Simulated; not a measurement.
# Cl2H2NSn radical: single points with varied inputs

Aim: run Cl2H2NSn radical under a spread of inputs, and see what each costs and gives.

The runs use an electronic-structure code, Gaussian basis; the settings change from run to run.

## (1) The geometry

An earlier PBE0-D4 in a triple-zeta def2 set relaxation fixed the geometry. Sn takes a core potential in def2 sets; no spin-orbit term is included.

SMILES `[NH2][Sn]([Cl])[Cl]`, 6 atoms, charge 0, spin multiplicity 2.

Atoms are counted from 1 here; the program's logs count them from 0.

Bond lengths: N1–Sn2 2.040 Å, N1–H5 1.015 Å, N1–H6 1.015 Å, Sn2–Cl3 2.345 Å, Sn2–Cl4 2.345 Å. Angles: Sn2–N1–H5 113.5°, Sn2–N1–H6 113.5°, H5–N1–H6 108.4°, N1–Sn2–Cl3 103.7°, N1–Sn2–Cl4 103.7°, Cl3–Sn2–Cl4 108.1°.

## (2) wB97X/def2-mTZVPP

Set apart from the defaults: density fitting with def2-universal-jkfit, a grid of angular degree 47.

Contents of in.yaml:

```yaml
crystal:
  periodic: [false, false, false]
  atoms:
    - {symbol: N, position_ang: [-0.050663, 1.066295, -0.246225]}
    - {symbol: Sn, position_ang: [-0.186245, -0.774872, 0.621253]}
    - {symbol: Cl, position_ang: [2.039859, -1.506694, 0.720638]}
    - {symbol: Cl, position_ang: [-1.306696, -2.063458, -0.986582]}
    - {symbol: H, position_ang: [0.498035, 1.728560, 0.292555]}
    - {symbol: H, position_ang: [-0.952292, 1.486269, -0.447840]}
basis:
  gaussian: {orbitals: def2-mTZVPP, fitting: {mean_field: def2-universal-jkfit}, final_grid: {core_spheres: 20, valence_spheres: 16, degree: 47}}
magnetization: {spin_polarized: true, initial_magnetization: 1}
hamiltonian: {xc: {name: wB97X}}
output: {forces: true}
```

On the command line:

```
$ dft run in.yaml --threads 4 --pin off --events-out ev --progress --plain --max-ram 10444MiB
```

Log (excerpt; [...] marks lines left out):

```text
Functional definition: wB97X
  name "wB97X"
  cite "Chai & Head-Gordon, J. Chem. Phys. 128, 084106 (2008) doi:10.1063/1.2834918"
  cite "Becke, J. Chem. Phys. 107, 8554 (1997) doi:10.1063/1.475007"
[...]
  # The coefficients of nought are those of the uniform gas.
[...]
      + exact_x_lr(omega)
[...]
      + integral(e_c_pw_opposite_spin*poly(b97_u_opposite, 1, cos1, cos2, cos3, cos4))
587 factors; integrals over basis functions are off by at most 4.3e-1 eV
587 factors; integrals over basis functions are off by at most 1.7e-6 eV
[...]
mean field -32403.30084076 eV, -1190.7993421517 hartree, gradient 7.7e-5 eV, S^2 0.761258; 0 other end points of the search recorded, 0 dependent functions left out
[...]
reference -32403.30081010 eV, -1190.7993410250 hartree; 33, 32 occupied and 91, 92 virtual orbitals, 587 factors
Total energy: -32403.30081010 eV, -1190.7993410250 hartree
Atom 0 at    -0.050663     1.066295    -0.246225 Å, force    -0.000576     0.078459    -0.024183 eV/Å
Atom 1 at    -0.186245    -0.774872     0.621253 Å, force    -0.079728     0.039239     0.142871 eV/Å
Atom 2 at     2.039859    -1.506694     0.720638 Å, force     0.157000    -0.060982     0.008008 eV/Å
Atom 3 at    -1.306696    -2.063458    -0.986582 Å, force    -0.077400    -0.100295    -0.111386 eV/Å
Atom 4 at     0.498035     1.728560     0.292555 Å, force    -0.019220     0.018509    -0.017592 eV/Å
Atom 5 at    -0.952292     1.486269    -0.447840 Å, force     0.019924     0.025068     0.002283 eV/Å
Dipole moment:    -0.322789     0.655617     0.418810 e Å
```

It took 5.5 s on 4 threads of Arm Neoverse V1, shared host; peak memory 0.48 GiB.

Largest force 0.169 eV/Å, dipole 4.05 D, ⟨S²⟩ 0.761.

## (3) B2PLYP/def2-TZVPP

Options: atoms shaken by 0.08 Å, the search for lower states set to light.

Contents of in.yaml:

```yaml
crystal:
  periodic: [false, false, false]
  atoms:
    - {symbol: N, position_ang: [0.117213, 1.119208, -0.067318]}
    - {symbol: Sn, position_ang: [-0.262788, -0.824314, 0.433424]}
    - {symbol: Cl, position_ang: [2.092597, -1.457139, 0.659242]}
    - {symbol: Cl, position_ang: [-1.272455, -2.043908, -1.047287]}
    - {symbol: H, position_ang: [0.581074, 1.775251, 0.241424]}
    - {symbol: H, position_ang: [-1.153209, 1.480255, -0.535164]}
basis:
  gaussian: {orbitals: def2-TZVPP}
magnetization: {spin_polarized: true, initial_magnetization: 1}
hamiltonian: {xc: {name: B2PLYP}}
scf: {lower_state_search: light}
output: {forces: true}
```

The command is unchanged.

Log (excerpt; [...] marks lines left out):

```text
Functional definition: B2PLYP
  name "B2PLYP"
  cite "Grimme, J. Chem. Phys. 124, 034108 (2006) doi:10.1063/1.2148954"
  cite "Becke, Phys. Rev. A 38, 3098 (1988) doi:10.1103/PhysRevA.38.3098"
  cite "Lee, Yang & Parr, Phys. Rev. B 37, 785 (1988) doi:10.1103/PhysRevB.37.785"
[...]
1313 factors; integrals over basis functions are off by at most 9.0e-4 eV
[...]
mean field -32378.28394560 eV, -1189.8799882117 hartree, gradient 3.8e-6 eV, S^2 0.765265; 1 other end points of the search recorded, 0 dependent functions left out
15 core orbitals not correlated: weight in the atoms' cores, before any rotation towards them, 1.000 or more for the frozen orbitals, at most 0.000 for the correlated occupied ones
reference -32378.28411496 eV, -1189.8799944355 hartree; 18, 17 occupied and 160, 161 virtual orbitals, 1313 factors
second order -29.89637614 eV of doubles, -0.00000000 eV of singles
[...]
Total energy: -32386.35613651 eV, -1190.1766357563 hartree
Atom 0 at     0.117213     1.119208    -0.067318 Å, force   -11.433064    -8.282454    -6.907720 eV/Å
Atom 1 at    -0.262788    -0.824314     0.433424 Å, force     3.003251     2.111513     3.270852 eV/Å
Atom 2 at     2.092597    -1.457139     0.659242 Å, force    -0.763068    -0.017014    -0.099673 eV/Å
Atom 3 at    -1.272455    -2.043908    -1.047287 Å, force    -1.519371    -1.714710    -2.602281 eV/Å
Atom 4 at     0.581074     1.775251     0.241424 Å, force     5.568248     8.613391     4.398024 eV/Å
Atom 5 at    -1.153209     1.480255    -0.535164 Å, force     5.144004    -0.710725     1.940799 eV/Å
Dipole moment:    -0.619606     0.459066     0.096925 e Å
```

It took 23 s on 4 threads of Arm Neoverse V1, shared host; peak memory 0.95 GiB.

Largest force 15.717 eV/Å, dipole 3.73 D, ⟨S²⟩ 0.765.

## (4) PBE0/STO-3G

Options: multiplicity 4, D4 dispersion, high accuracy.

Contents of in.yaml:

```yaml
crystal:
  periodic: [false, false, false]
  atoms:
    - {symbol: N, position_ang: [-0.050663, 1.066295, -0.246225]}
    - {symbol: Sn, position_ang: [-0.186245, -0.774872, 0.621253]}
    - {symbol: Cl, position_ang: [2.039859, -1.506694, 0.720638]}
    - {symbol: Cl, position_ang: [-1.306696, -2.063458, -0.986582]}
    - {symbol: H, position_ang: [0.498035, 1.728560, 0.292555]}
    - {symbol: H, position_ang: [-0.952292, 1.486269, -0.447840]}
basis:
  gaussian: {orbitals: STO-3G}
magnetization: {spin_polarized: true, initial_magnetization: 3}
hamiltonian: {xc: {name: PBE0}, dispersion: d4}
accuracy: high
```

The command is unchanged.

Log (excerpt; [...] marks lines left out):

```text
Functional definition: PBE0
  name "PBE0"
  cite "Adamo & Barone, J. Chem. Phys. 110, 6158 (1999) doi:10.1063/1.478522"
  cite "Perdew, Burke & Ernzerhof, Phys. Rev. Lett. 77, 3865 (1996) doi:10.1103/PhysRevLett.77.3865"
  parent pbe
[...]
1016 factors; integrals over basis functions are off by at most 5.9e-9 eV
[...]
mean field -188579.47875173 eV, -6930.1680203644 hartree, gradient 2.9e-8 eV, S^2 3.753320; 7 other end points of the search recorded, 0 dependent functions left out
reference -188579.47875346 eV, -6930.1680204280 hartree; 48, 45 occupied and 4, 7 virtual orbitals, 1016 factors
Total energy: -188579.63104951 eV, -6930.1736172045 hartree
```

Run time: 9 s. Hardware: 4 threads of Arm Neoverse V1, shared host.

⟨S²⟩ 3.753.

## (5) BHLYP/def2-mTZVPP

Set apart from the defaults: atoms shaken by 0.08 Å, a grid of angular degree 47.

Contents of in.yaml:

```yaml
crystal:
  periodic: [false, false, false]
  atoms:
    - {symbol: N, position_ang: [0.059914, 1.163826, -0.198134]}
    - {symbol: Sn, position_ang: [-0.226768, -0.767667, 0.432747]}
    - {symbol: Cl, position_ang: [2.040857, -1.437194, 0.775503]}
    - {symbol: Cl, position_ang: [-1.356077, -2.095901, -0.888421]}
    - {symbol: H, position_ang: [0.499089, 1.862322, 0.303868]}
    - {symbol: H, position_ang: [-0.796808, 1.387761, -0.463048]}
basis:
  gaussian: {orbitals: def2-mTZVPP, final_grid: {core_spheres: 20, valence_spheres: 16, degree: 47}}
magnetization: {spin_polarized: true, initial_magnetization: 1}
hamiltonian: {xc: {name: BHLYP}}
```

The command is unchanged.

Log:

```text
Functional definition: BHLYP
  name "BHLYP"
  cite "Becke, J. Chem. Phys. 98, 1372 (1993) doi:10.1063/1.464304"
  cite "Becke, Phys. Rev. A 38, 3098 (1988) doi:10.1103/PhysRevA.38.3098"
  cite "Lee, Yang & Parr, Phys. Rev. B 37, 785 (1988) doi:10.1103/PhysRevB.37.785"
  parameter a = 0.5
  exchange = (1 - a)*b88_x + a*exact_x
  correlation = lyp_c
1224 factors; integrals over basis functions are off by at most 9.8e-4 eV
mean field evaluation 1: about -32393.2257 eV, gradient 3.8e1 eV
mean field evaluation 2: about -32384.7695 eV, gradient 5.5e1 eV
mean field evaluation 4: about -32399.1491 eV, gradient 2.6e0 eV
mean field evaluation 8: about -32399.2168 eV, gradient 3.4e-1 eV
mean field evaluation 16: about -32399.2183 eV, gradient 1.8e-3 eV
mean field -32399.21827744 eV, -1190.6493107168 hartree, gradient 7.1e-5 eV, S^2 0.761053; 0 other end points of the search recorded, 0 dependent functions left out
reference -32399.21844508 eV, -1190.6493168777 hartree; 33, 32 occupied and 91, 92 virtual orbitals, 1224 factors
Total energy: -32399.21844508 eV, -1190.6493168777 hartree
```

It took 4.5 s on 4 threads of Arm Neoverse V1, shared host; peak memory 0.44 GiB.

⟨S²⟩ 0.761.

## (6) revPBE/def2-SVP

Set apart from the defaults: multiplicity 4, D3(BJ) with three-body dispersion, the search for lower states set to full.

Contents of in.yaml:

```yaml
crystal:
  periodic: [false, false, false]
  atoms:
    - {symbol: N, position_ang: [-0.050663, 1.066295, -0.246225]}
    - {symbol: Sn, position_ang: [-0.186245, -0.774872, 0.621253]}
    - {symbol: Cl, position_ang: [2.039859, -1.506694, 0.720638]}
    - {symbol: Cl, position_ang: [-1.306696, -2.063458, -0.986582]}
    - {symbol: H, position_ang: [0.498035, 1.728560, 0.292555]}
    - {symbol: H, position_ang: [-0.952292, 1.486269, -0.447840]}
basis:
  gaussian: {orbitals: def2-SVP}
magnetization: {spin_polarized: true, initial_magnetization: 3}
hamiltonian: {xc: {name: revPBE}, dispersion: d3bjatm}
scf: {lower_state_search: full}
output: {forces: true}
```

Launched as before.

Log (excerpt; [...] marks lines left out):

```text
Functional definition: revPBE
  name "revPBE"
  cite "Zhang & Yang, Phys. Rev. Lett. 80, 890 (1998) doi:10.1103/PhysRevLett.80.890"
  cite "Perdew, Burke & Ernzerhof, Phys. Rev. Lett. 77, 3865 (1996) doi:10.1103/PhysRevLett.77.3865"
[...]
969 factors; their error is unknown
[...]
mean field -32382.46212898 eV, -1190.0335336190 hartree, gradient 1.7e-6 eV, S^2 3.753570; 19 other end points of the search recorded, 0 dependent functions left out
[...]
reference -32382.46217571 eV, -1190.0335353361 hartree; 34, 31 occupied and 52, 55 virtual orbitals, 969 factors
Total energy: -32382.82619713 eV, -1190.0469128765 hartree
Atom 0 at    -0.050663     1.066295    -0.246225 Å, force     0.219750     1.348861    -1.036638 eV/Å
Atom 1 at    -0.186245    -0.774872     0.621253 Å, force    -1.000990    -0.794315     3.121699 eV/Å
Atom 2 at     2.039859    -1.506694     0.720638 Å, force     3.153053    -0.252941     0.615517 eV/Å
Atom 3 at    -1.306696    -2.063458    -0.986582 Å, force    -2.332582    -1.286546    -2.447730 eV/Å
Atom 4 at     0.498035     1.728560     0.292555 Å, force     0.537856     0.577565     0.101635 eV/Å
Atom 5 at    -0.952292     1.486269    -0.447840 Å, force    -0.577087     0.407376    -0.354482 eV/Å
Dipole moment:    -0.098844     0.818844    -0.024034 e Å
```

It took 27 s on 4 threads of Arm Neoverse V1, shared host.

Largest force 3.618 eV/Å, dipole 3.96 D, ⟨S²⟩ 3.754.

## (7) r2SCAN50/def2-TZVP

Options: multiplicity 4, D4 dispersion.

in.yaml, as its differences from that of step 6:

```diff
@@ -10,6 +10,5 @@
 basis:
-  gaussian: {orbitals: def2-SVP}
+  gaussian: {orbitals: def2-TZVP}
 magnetization: {spin_polarized: true, initial_magnetization: 3}
-hamiltonian: {xc: {name: revPBE}, dispersion: d3bjatm}
-scf: {lower_state_search: full}
+hamiltonian: {xc: {name: r2SCAN50}, dispersion: d4}
 output: {forces: true}
```

The command is unchanged.

Log (excerpt; [...] marks lines left out):

```text
Functional definition: r2SCAN50
  name "r2SCAN50"
  cite "Bursch, Neugebauer, Ehlert & Grimme, J. Chem. Phys. 156, 134105 (2022) doi:10.1063/5.0086040"
  cite "Furness, Kaplan, Ning, Perdew & Sun, J. Phys. Chem. Lett. 11, 8208 (2020) doi:10.1021/acs.jpclett.0c02405"
  cite "Furness, Kaplan, Ning, Perdew & Sun, J. Phys. Chem. Lett. 11, 9248 (2020) doi:10.1021/acs.jpclett.0c03077"
  parent r2scan
[...]
1319 factors; their error is unknown
[...]
mean field -32394.70559604 eV, -1190.4834727342 hartree, gradient 1.1e-6 eV, S^2 3.763265; 4 other end points of the search recorded, 0 dependent functions left out
[...]
reference -32394.70560666 eV, -1190.4834731248 hartree; 34, 31 occupied and 133, 136 virtual orbitals, 1319 factors
Total energy: -32394.76265235 eV, -1190.4855695149 hartree
Atom 0 at    -0.050663     1.066295    -0.246225 Å, force    -0.037048     2.045826    -0.604769 eV/Å
Atom 1 at    -0.186245    -0.774872     0.621253 Å, force    -0.262699    -4.210544     1.909561 eV/Å
Atom 2 at     2.039859    -1.506694     0.720638 Å, force    -0.085810     0.524692    -0.157570 eV/Å
Atom 3 at    -1.306696    -2.063458    -0.986582 Å, force     0.034464     0.545779    -0.099374 eV/Å
Atom 4 at     0.498035     1.728560     0.292555 Å, force     0.849130     0.657889    -0.179092 eV/Å
Atom 5 at    -0.952292     1.486269    -0.447840 Å, force    -0.498036     0.436359    -0.868755 eV/Å
Dipole moment:    -0.139795     0.816796     0.005274 e Å
```

Run time: 33 s. Hardware: 4 threads of Arm Neoverse V1, shared host; peak memory 0.88 GiB.

Largest force 4.631 eV/Å, dipole 3.98 D, ⟨S²⟩ 3.763.

## (8) revPBE/x2c-TZVPPall

Set apart from the defaults: restricted open-shell orbitals, a point charge of 2.00 e beside it.

in.yaml, as its differences from that of step 7:

```diff
@@ -10,5 +10,5 @@
 basis:
-  gaussian: {orbitals: def2-TZVP}
-magnetization: {spin_polarized: true, initial_magnetization: 3}
-hamiltonian: {xc: {name: r2SCAN50}, dispersion: d4}
+  gaussian: {orbitals: x2c-TZVPPall, point_charges: [{charge: 2.00, position_ang: [5.604, -0.443, -0.201]}]}
+magnetization: {spin_polarized: false, initial_magnetization: 1}
+hamiltonian: {xc: {name: revPBE}}
 output: {forces: true}
```

The command is unchanged.

Log (excerpt; [...] marks lines left out):

```text
Functional definition: revPBE
  name "revPBE"
  cite "Zhang & Yang, Phys. Rev. Lett. 80, 890 (1998) doi:10.1103/PhysRevLett.80.890"
  cite "Perdew, Burke & Ernzerhof, Phys. Rev. Lett. 77, 3865 (1996) doi:10.1103/PhysRevLett.77.3865"
[...]
1435 factors; their error is unknown
[...]
mean field -194716.64723722 eV, -7155.7048022840 hartree, gradient 6.7e-5 eV, S^2 0.750000; 1 other end points of the search recorded, 0 dependent functions left out
[...]
reference -194716.64728102 eV, -7155.7048038937 hartree; 47, 46 occupied and 156, 157 virtual orbitals, 1435 factors
Total energy: -194716.64728102 eV, -7155.7048038937 hartree
Relativity: scalar
Atom 0 at    -0.050663     1.066295    -0.246225 Å, force     0.547732     0.093899    -0.397119 eV/Å
Atom 1 at    -0.186245    -0.774872     0.621253 Å, force    -1.965130    -0.026634     0.390685 eV/Å
Atom 2 at     2.039859    -1.506694     0.720638 Å, force     2.399915    -0.232904    -0.190295 eV/Å
Atom 3 at    -1.306696    -2.063458    -0.986582 Å, force     0.017533    -0.131117    -0.098589 eV/Å
Atom 4 at     0.498035     1.728560     0.292555 Å, force     0.013621     0.363787     0.235859 eV/Å
Atom 5 at    -0.952292     1.486269    -0.447840 Å, force    -0.360441     0.193724    -0.078473 eV/Å
Dipole moment:    -1.160443     0.642049     0.297071 e Å
```

Wall time 5.5 s (4 threads of Arm Neoverse V1, shared host).

Largest force 2.419 eV/Å, dipole 6.53 D.

## (9) HSE06/def2-mTZVP

Set apart from the defaults: the search for lower states set to off.

in.yaml, as its differences from that of step 8:

```diff
@@ -10,5 +10,5 @@
 basis:
-  gaussian: {orbitals: x2c-TZVPPall, point_charges: [{charge: 2.00, position_ang: [5.604, -0.443, -0.201]}]}
-magnetization: {spin_polarized: false, initial_magnetization: 1}
-hamiltonian: {xc: {name: revPBE}}
-output: {forces: true}
+  gaussian: {orbitals: def2-mTZVP}
+magnetization: {spin_polarized: true, initial_magnetization: 1}
+hamiltonian: {xc: {name: HSE06}}
+scf: {lower_state_search: off}
```

Same command.

Log (excerpt; [...] marks lines left out):

```text
Functional definition: HSE06
  name "HSE06"
  cite "Heyd, Scuseria & Ernzerhof, J. Chem. Phys. 118, 8207 (2003) doi:10.1063/1.1564060"
  cite "Krukau, Vydrov, Izmaylov & Scuseria, J. Chem. Phys. 125, 224106 (2006) doi:10.1063/1.2404663"
  cite "Heyd & Scuseria, J. Chem. Phys. 120, 7274 (2004) doi:10.1063/1.1668634"
  cite "Ernzerhof & Perdew, J. Chem. Phys. 109, 3313 (1998) doi:10.1063/1.476928"
  cite "Perdew, Burke & Ernzerhof, Phys. Rev. Lett. 77, 3865 (1996) doi:10.1103/PhysRevLett.77.3865"
  parent pbe
[...]
  # The whole range is PBE's own exchange, as in plane waves. The composition of these papers is wPBEh.
[...]
1027 factors; integrals over basis functions are off by at most 1.0e-3 eV
85 factors; integrals over basis functions are off by at most 2.7e-7 eV
[...]
mean field -32392.22727736 eV, -1190.3923962029 hartree, gradient 6.9e-6 eV, S^2 0.757235; 0 other end points of the search recorded, 0 dependent functions left out
reference -32392.22731967 eV, -1190.3923977576 hartree; 33, 32 occupied and 72, 73 virtual orbitals, 1027 factors
Total energy: -32392.22731967 eV, -1190.3923977576 hartree
Checks for a lower state left out: stability, starts, cluster_reference, orbital_swaps, neighbouring_geometries, increment
```

Wall time 1.7 s (4 threads of Arm Neoverse V1, shared host).

⟨S²⟩ 0.757.

## (10) r2SCAN0/STO-3G

Options: multiplicity 4, restricted open-shell orbitals, a grid of angular degree 47, finite nuclei, high accuracy.

in.yaml, as its differences from that of step 9:

```diff
@@ -10,5 +10,6 @@
 basis:
-  gaussian: {orbitals: def2-mTZVP}
-magnetization: {spin_polarized: true, initial_magnetization: 1}
-hamiltonian: {xc: {name: HSE06}}
-scf: {lower_state_search: off}
+  gaussian: {orbitals: STO-3G, final_grid: {core_spheres: 20, valence_spheres: 16, degree: 47}, nuclear_model: gaussian}
+magnetization: {spin_polarized: false, initial_magnetization: 3}
+hamiltonian: {xc: {name: r2SCAN0}}
+accuracy: high
+output: {forces: true}
```

The command is unchanged.

Log (excerpt; [...] marks lines left out):

```text
Functional definition: r2SCAN0
  name "r2SCAN0"
  cite "Bursch, Neugebauer, Ehlert & Grimme, J. Chem. Phys. 156, 134105 (2022) doi:10.1063/5.0086040"
  cite "Furness, Kaplan, Ning, Perdew & Sun, J. Phys. Chem. Lett. 11, 8208 (2020) doi:10.1021/acs.jpclett.0c02405"
  cite "Furness, Kaplan, Ning, Perdew & Sun, J. Phys. Chem. Lett. 11, 9248 (2020) doi:10.1021/acs.jpclett.0c03077"
  parent r2scan
[...]
1016 factors; integrals over basis functions are off by at most 4.2e-9 eV
[...]
mean field -188602.12881939 eV, -6931.0003949981 hartree, gradient 5.3e-8 eV, S^2 3.750000; 8 other end points of the search recorded, 0 dependent functions left out
[...]
reference -188602.12882004 eV, -6931.0003950219 hartree; 48, 45 occupied and 4, 7 virtual orbitals, 1016 factors
Total energy: -188602.12882004 eV, -6931.0003950219 hartree
Atom 0 at    -0.050663     1.066295    -0.246225 Å, force     0.523083    -2.086973    -0.079190 eV/Å
Atom 1 at    -0.186245    -0.774872     0.621253 Å, force     3.296372     1.812215     4.250927 eV/Å
Atom 2 at     2.039859    -1.506694     0.720638 Å, force     0.247549     0.466197     0.319771 eV/Å
Atom 3 at    -1.306696    -2.063458    -0.986582 Å, force    -3.641070    -3.199074    -4.381543 eV/Å
Atom 4 at     0.498035     1.728560     0.292555 Å, force     0.964929     1.867984     0.620702 eV/Å
Atom 5 at    -0.952292     1.486269    -0.447840 Å, force    -1.390862     1.139652    -0.730667 eV/Å
Dipole moment:    -0.519656     1.299565     0.305947 e Å
```

Run time: 19 s. Hardware: 4 threads of Arm Neoverse V1, shared host.

Largest force 6.534 eV/Å, dipole 6.88 D.

## (11) The runs in one table

| level | charge | multiplicity | geometry | functions | energy (eV) | time |
| --- | --- | --- | --- | --- | --- | --- |
| wB97X/def2-mTZVPP | 0 | 2 | relaxed | 124 | -32403.301 | 5.5 s |
| B2PLYP/def2-TZVPP | 0 | 2 | shaken | 193 | -32386.356 | 23 s |
| PBE0/STO-3G | 0 | 4 | relaxed | 52 | -188579.631 | 9 s |
| BHLYP/def2-mTZVPP | 0 | 2 | shaken | 124 | -32399.218 | 4.5 s |
| revPBE/def2-SVP | 0 | 4 | relaxed | 86 | -32382.826 | 27 s |
| r2SCAN50/def2-TZVP | 0 | 4 | relaxed | 167 | -32394.763 | 33 s |
| revPBE/x2c-TZVPPall | 0 | 2 | relaxed, point charge | 203 | -194716.647 | 5.5 s |
| HSE06/def2-mTZVP | 0 | 2 | relaxed | 105 | -32392.227 | 1.7 s |
| r2SCAN0/STO-3G | 0 | 4 | relaxed | 52 | -188602.129 | 19 s |

## (12) What came out

| quantity | value |
| --- | --- |
| runs | 9 |
| quickest | HSE06/def2-mTZVP, 1.7 s |
| slowest | r2SCAN50/def2-TZVP, 33 s |
| spread of total energies, same state and geometry | 11.1 eV |

In words: Run time spans a factor of 19, from HSE06/def2-mTZVP to r2SCAN50/def2-TZVP. The jobs differ in tasks and options as well as level. At the PBE0-D4/def2-TZVP geometry and in the same state, the sound runs without point charges leave forces up to 0.17 eV/Å (wB97X/def2-mTZVPP), against 15.7 eV/Å where the atoms were moved.
